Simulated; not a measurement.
# BeTe: single points about a listed cell, part 2 of 2

Aim: see how energy, forces, stress and gap of BeTe answer to moves of single atoms, random distortions, further strains and shifts, swapped elements. Nothing is relaxed unless a step says so.

DFT PBE, scalar-relativistic, plane waves, PAW.

### 6 Substitution of an element, cell strained: Be → Ba

The COD entry's cell or inner coordinates are ideal or old and differ from later refinements, so a difference from it is no clean test against experiment.

The input, input.yaml:

```yaml
crystal:
  lattice:
    - [0.0, 3.5913809264, 3.5913809264]
    - [3.5913809264, 0.0, 3.5913809264]
    - [3.5913809264, 3.5913809264, 0.0]
  atoms:
    - { symbol: Ba, position: [0.0, 0.0, 0.0] }
    - { symbol: Te, position: [0.75, 0.75, 0.75] }
basis:
  ecutwfc: 420
kpoints:
  mp_grid: { grid: [6, 6, 6] }
hamiltonian:
  xc: pbe
scf:
  occupations: { method: gaussian, width: 0.02 }
output:
  forces: true
  stress: true
  eigenvalues: true
  populations: true
```

Run with:

```sh
dft run input.yaml --threads 1 --pin off --max-ram 1331MiB --backend cpu --events-out ev --progress --plain --runs-dir out
```

What it wrote (excerpt; [...] marks lines left out):

```text
Warning: RAYON_NUM_THREADS=1 ignored (pool sized by the plan → 1); use --threads N
[...]
Pseudopotentials: kind: paw
Pseudopotential: Ba, paw, valence charge 10, recommended cutoff 420 eV (normal), Ba.paw
Pseudopotential: Te, paw, valence charge 16, recommended cutoff 420 eV (normal), Te.paw
Functional definition: PBE
[...]
Crystal: 2 atoms, lattice volume = 92.643 Å³
Basis set: ecut = 420 eV, 1837 PW (Γ), exchange–correlation on 72×72×72 points (8 copies of the dense FFT grid, shifted against one another)
Bands: 17, of which v1, the nominal top of the filled ones, is band 13 counted from 1 (12 counted from 0)
Symmetry: 24 space group operations
Space group: F-43m (ITA 216), of the structure as read, at distance tolerance 4.5e-5 Å
k-points: 16 of 216 (time reversal used)
[...]
SCF converged after 6 iterations
Free energy (F): -12932.043084 eV
[...]
E sigma→0 (E₀):  -12932.043084 eV
Fermi energy:    6.594489 eV
[...]
--- Forces (eV/Å), atoms counted from 1 ---
  atom   1  Ba    -0.00000000     0.00000000    -0.00000000
  atom   2  Te    -0.00000000     0.00000000     0.00000000
[...]
--- Stress (GPa, compression-positive) ---
        8.047954      -0.000000      -0.000000
        0.000000       8.047954       0.000000
        0.000000       0.000000       8.047954
  P = ⅓ Tr σ = 8.0480 GPa (80.480 kbar)
--- Band table (eV; the first three rows and the last of 16) ---
  k-point 0: bands = ["-29.3150", "-29.3150", "-29.3150", "-29.3038", "-29.3038", "-21.0420", "-6.3443", "-6.3443", "-6.3443", "-3.9723", "4.3385", "4.3385", "4.3385", "8.0294", "9.5043", "9.5043", "11.6259"]
[...]
--- Löwdin populations: 2 sites ---
  site symbol       q [e]
     0     Ba      8.4029
     1     Te     17.2708
  spilling = 0.012549 (of n_electrons = 26.000000)
```

Wall time 7 s (1 thread of an x86-64 CPU, shared host); peak memory 0.37 GiB.

Per atom:

```tsv
atom	Löwdin electrons
Ba1	8.40
Te2	17.27
```

The Löwdin counts miss 0.33 of the 26 electrons, which the atomic orbitals do not span, so they are no charges.

### 7 Random moves and strain, cell strained

Against the listed cell: strain xx, yy, zz, yz, xz, xy = -3.4, -3.5, -2.7, -0.3, +0.2, +0.2 %; atoms moved by 0.25 Å root mean square, at most 0.25 Å.

The input, input.yaml:

```yaml
crystal:
  lattice:
    - [0.0104152, 2.6651001, 2.6871493]
    - [2.6806398, -0.0025761, 2.7001406]
    - [2.6804736, 2.6779252, -0.0024099]
  atoms:
    - { symbol: Be, position: [0.0009205776, 0.0163537906, -0.0707978339] }
    - { symbol: Te, position: [0.7490794224, 0.7336462094, 0.8207978339] }
basis:
  ecutwfc: 420
kpoints:
  mp_grid: { grid: [8, 8, 8] }
hamiltonian:
  xc: pbe
scf:
  occupations: { method: gaussian, width: 0.02 }
output:
  forces: true
  stress: true
  eigenvalues: true
  populations: true
```

Run with:

```sh
dft run input.yaml --threads 1 --pin off --max-ram 1331MiB --backend cpu --events-out ev --progress --plain --runs-dir out
```

What it wrote (excerpt; [...] marks lines left out):

```text
Warning: RAYON_NUM_THREADS=1 ignored (pool sized by the plan → 1); use --threads N
[...]
[... 4 set-up lines as earlier in the session ...]
[...]
Crystal: 2 atoms, lattice volume = 38.539 Å³
Basis set: ecut = 420 eV, 741 PW (Γ), exchange–correlation on 54×54×54 points (8 copies of the dense FFT grid, shifted against one another)
Bands: 13, of which v1, the nominal top of the filled ones, is band 9 counted from 1 (8 counted from 0)
[... 2 set-up lines as earlier in the session ...]
k-points: 260 of 512 (time reversal used)
[...]
SCF iter   1: F=—  HF=-7072.334541 eV  |F-HF|=—  |Δ(HF+E_count)|=         —  Δρ=1.67e-3  dr2=9.40e-4  ethr=1.77e-3  ⟨swp⟩=6.3  Hψ=22387  notcnv=0
[...]
SCF iter   6: F=-7072.334537 eV  HF=-7072.334537 eV  |F-HF|=7.02e-10  |Δ(HF+E_count)|=   1.43e-8  Δρ=3.20e-6  dr2=3.02e-9  ethr=5.00e-10  ⟨swp⟩=3.0  Hψ=12137  notcnv=0
[...]
SCF converged after 6 iterations
Free energy (F): -7072.334537 eV
[...]
E sigma→0 (E₀):  -7072.334537 eV
Fermi energy:    10.445647 eV
[...]
--- Forces (eV/Å), atoms counted from 1 ---
  atom   1  Be     2.22081163     2.81875796     2.13725336
  atom   2  Te    -2.22082008    -2.81876419    -2.13727180
[...]
--- Stress (GPa, compression-positive) ---
       18.576422       4.397742      12.465735
        4.397754      16.006211       9.583476
       12.465738       9.583461      23.833684
  P = ⅓ Tr σ = 19.4721 GPa (194.721 kbar)
--- Band table (eV; the first three rows and the last of 260) ---
  k-point 0: bands = ["-27.0973", "-27.0643", "-27.0183", "-27.0035", "-26.9944", "-3.8627", "7.9683", "9.5360", "10.2221", "12.8590", "13.3920", "14.1121", "14.6048"]
[...]
--- Löwdin populations: 2 sites ---
  site symbol       q [e]
     0     Be      0.6549
     1     Te     16.9362
  spilling = 0.022717 (of n_electrons = 18.000000)
```

It took 30 s on 1 thread of an x86-64 CPU, shared host; peak memory 0.45 GiB.

By site:

```tsv
atom	Löwdin electrons
Be1	0.65
Te2	16.94
```

The Löwdin counts miss 0.41 of the 18 electrons, which the atomic orbitals do not span, so they are no charges.

### 8 Random moves and strain, cell strained

The change: strain xx, yy, zz, yz, xz, xy = +0.0, -0.4, -2.6, +2.0, -0.2, -1.3 %; atoms moved by 0.25 Å root mean square, at most 0.25 Å.

The input, input.yaml:

```yaml
crystal:
  lattice:
    - [-0.0409129, 2.8143754, 2.7521889]
    - [2.7655403, 0.0202487, 2.6910273]
    - [2.7361506, 2.7238241, 0.0496384]
  atoms:
    - { symbol: Be, position: [-0.0628285199, 0.0647382671, -0.0026227437] }
    - { symbol: Te, position: [0.8128285199, 0.6852617329, 0.7526227437] }
basis:
  ecutwfc: 420
kpoints:
  mp_grid: { grid: [8, 8, 8] }
hamiltonian:
  xc: pbe
scf:
  occupations: { method: gaussian, width: 0.02 }
output:
  forces: true
  stress: true
  eigenvalues: true
  populations: true
```

Run with:

```sh
dft run input.yaml --threads 1 --pin off --max-ram 1331MiB --backend cpu --events-out ev --progress --plain --runs-dir out
```

What it wrote (excerpt; [...] marks lines left out):

```text
Warning: RAYON_NUM_THREADS=1 ignored (pool sized by the plan → 1); use --threads N
[...]
[... 4 set-up lines as earlier in the session ...]
[...]
Crystal: 2 atoms, lattice volume = 41.215 Å³
Basis set: ecut = 420 eV, 823 PW (Γ), exchange–correlation on 54×54×54 points (8 copies of the dense FFT grid, shifted against one another)
Bands: 13, of which v1, the nominal top of the filled ones, is band 9 counted from 1 (8 counted from 0)
[... 1 set-up line as earlier in the session ...]
Space group: P1 (ITA 1), of the structure as read, at distance tolerance 3.5e-5 Å
k-points: 260 of 512 (time reversal used)
[...]
SCF iter   1: F=—  HF=-7072.151498 eV  |F-HF|=—  |Δ(HF+E_count)|=         —  Δρ=1.62e-3  dr2=9.09e-4  ethr=1.77e-3  ⟨swp⟩=6.3  Hψ=22840  notcnv=0
[...]
SCF iter   6: F=-7072.151501 eV  HF=-7072.151501 eV  |F-HF|=1.46e-8  |Δ(HF+E_count)|=   4.31e-8  Δρ=5.55e-6  dr2=1.56e-8  ethr=5.56e-10  ⟨swp⟩=6.0  Hψ=16190  notcnv=0
[...]
SCF converged after 6 iterations
Free energy (F): -7072.151501 eV
[...]
E sigma→0 (E₀):  -7072.151501 eV
Fermi energy:    9.198198 eV
[...]
--- Forces (eV/Å), atoms counted from 1 ---
  atom   1  Be    -3.54324630     3.36482397    -3.68722906
  atom   2  Te     3.54329985    -3.36485502     3.68728114
[...]
--- Stress (GPa, compression-positive) ---
       14.416028      -9.358223      12.903121
       -9.358222      14.050297     -14.397211
       12.903127     -14.397219      21.454925
  P = ⅓ Tr σ = 16.6404 GPa (166.404 kbar)
--- Band table (eV; the first three rows and the last of 260) ---
  k-point 0: bands = ["-27.9996", "-27.9425", "-27.9069", "-27.8788", "-27.8735", "-4.4461", "6.8632", "8.7340", "8.8623", "11.6200", "12.1187", "12.8538", "13.9621"]
[...]
--- Löwdin populations: 2 sites ---
  site symbol       q [e]
     0     Be      0.6575
     1     Te     16.9506
  spilling = 0.021769 (of n_electrons = 18.000000)
```

Run time: 31 s. Hardware: 1 thread of an x86-64 CPU, shared host; peak memory 0.46 GiB.

By site:

```tsv
atom	Löwdin electrons
Be1	0.66
Te2	16.95
```

The Löwdin counts miss 0.39 of the 18 electrons, which the atomic orbitals do not span, so they are no charges.

Sizes of the forces (eV/Å): Be1 6.12, Te2 6.12.

### 9 A distortion that keeps the symmetry

What differs from the listed cell: strain xx, yy, zz, yz, xz, xy = -2.5, -2.5, -2.5, +0.0, +0.0, +0.0 %.

The input, input.yaml:

```yaml
crystal:
  lattice:
    - [0.0, 2.7018026, 2.7018026]
    - [2.7018026, 0.0, 2.7018026]
    - [2.7018026, 2.7018026, 0.0]
  atoms:
    - { symbol: Be, position: [0.0, 0.0, 0.0] }
    - { symbol: Te, position: [0.75, 0.75, 0.75] }
basis:
  ecutwfc: 420
kpoints:
  mp_grid: { grid: [8, 8, 8] }
hamiltonian:
  xc: pbe
scf:
  occupations: { method: gaussian, width: 0.02 }
output:
  forces: true
  stress: true
  eigenvalues: true
  populations: true
```

Run with:

```sh
dft run input.yaml --threads 1 --pin off --max-ram 1331MiB --backend cpu --events-out ev --progress --plain --runs-dir out
```

What it wrote (excerpt; [...] marks lines left out):

```text
Warning: RAYON_NUM_THREADS=1 ignored (pool sized by the plan → 1); use --threads N
[...]
[... 4 set-up lines as earlier in the session ...]
[...]
Crystal: 2 atoms, lattice volume = 39.445 Å³
Basis set: ecut = 420 eV, 749 PW (Γ), exchange–correlation on 54×54×54 points (8 copies of the dense FFT grid, shifted against one another)
Bands: 13, of which v1, the nominal top of the filled ones, is band 9 counted from 1 (8 counted from 0)
[... 1 set-up line as earlier in the session ...]
Space group: F-43m (ITA 216), of the structure as read, at distance tolerance 3.4e-5 Å
k-points: 29 of 512 (time reversal used)
[...]
SCF iter   1: F=—  HF=-7073.269867 eV  |F-HF|=—  |Δ(HF+E_count)|=         —  Δρ=6.91e-4  dr2=1.60e-4  ethr=1.77e-3  ⟨swp⟩=6.6  Hψ=2420  notcnv=0
[...]
SCF iter   7: F=-7073.269631 eV  HF=-7073.269631 eV  |F-HF|=8.61e-9  |Δ(HF+E_count)|=   5.64e-8  Δρ=3.69e-6  dr2=7.77e-9  ethr=5.56e-10  ⟨swp⟩=4.3  Hψ=1143  notcnv=0
[...]
SCF converged after 7 iterations
Free energy (F): -7073.269631 eV
[...]
E sigma→0 (E₀):  -7073.269631 eV
Fermi energy:    10.024550 eV
[...]
--- Forces (eV/Å), atoms counted from 1 ---
  atom   1  Be    -0.00000000     0.00000000     0.00000000
  atom   2  Te    -0.00000000     0.00000000    -0.00000000
[...]
--- Stress (GPa, compression-positive) ---
       10.553151       0.000000      -0.000000
       -0.000000      10.553151       0.000000
       -0.000000       0.000000      10.553151
  P = ⅓ Tr σ = 10.5532 GPa (105.532 kbar)
--- Band table (eV; the first three rows and the last of 29) ---
  k-point 0: bands = ["-27.3322", "-27.3322", "-27.3322", "-27.3115", "-27.3115", "-3.9932", "9.1961", "9.1961", "9.1961", "12.7018", "12.7018", "12.7018", "13.9789"]
[...]
--- Löwdin populations: 2 sites ---
  site symbol       q [e]
     0     Be      0.6775
     1     Te     16.9059
  spilling = 0.023142 (of n_electrons = 18.000000)
```

Wall time 4.3 s (1 thread of an x86-64 CPU, shared host); peak memory 0.32 GiB.

Site by site:

```tsv
atom	Löwdin electrons
Be1	0.68
Te2	16.91
```

The Löwdin counts miss 0.42 of the 18 electrons, which the atomic orbitals do not span, so they are no charges.

### 10 Summary of results

What follows sums up all 2 parts.

| step | case | energy (meV/atom) | pressure (GPa) | largest force (eV/Å) | gap on the mesh (eV) |
| --- | --- | --- | --- | --- | --- |
| 2 | random moves and strain, cell strained | +0.0 | -1.9 | 0.69 | 1.67 |
| 3 | random moves and strain, cell strained | +66.4 | 9.3 | 1.12 | 1.23 |
| 4 | a single atom displaced | +29.4 | 4.9 | 1.12 | 1.39 |
| 6 | substitution of an element, cell strained: Be → Ba | n/a | 8.0 | 0.00 | 2.72 |
| 7 | random moves and strain, cell strained | +523.6 | 19.5 | 4.18 | 0.45 |
| 8 | random moves and strain, cell strained | +615.1 | 16.6 | 6.12 | 0.63 |
| 9 | a distortion that keeps the symmetry | +56.1 | 10.6 | 0.00 | 1.66 |

Energies are counted from step 2, with the smearing taken to zero. Other atoms or functionals have another zero of energy (n/a). 

Among the distorted cells of the listed formula and level the largest force, 6.12 eV/Å, comes in step 8, shared by 2 atoms. Among the distorted cells of the listed formula and level the gap runs from 0.45 eV to 1.67 eV. These runs have no spin-orbit coupling; with Te it would split and shift bands.

The gaps are Kohn-Sham values of a semilocal functional, not quasiparticle or optical gaps. Such gaps usually fall short of the measured ones; spin-orbit coupling, left out here, narrows gaps with Te, so the two errors partly cancel.
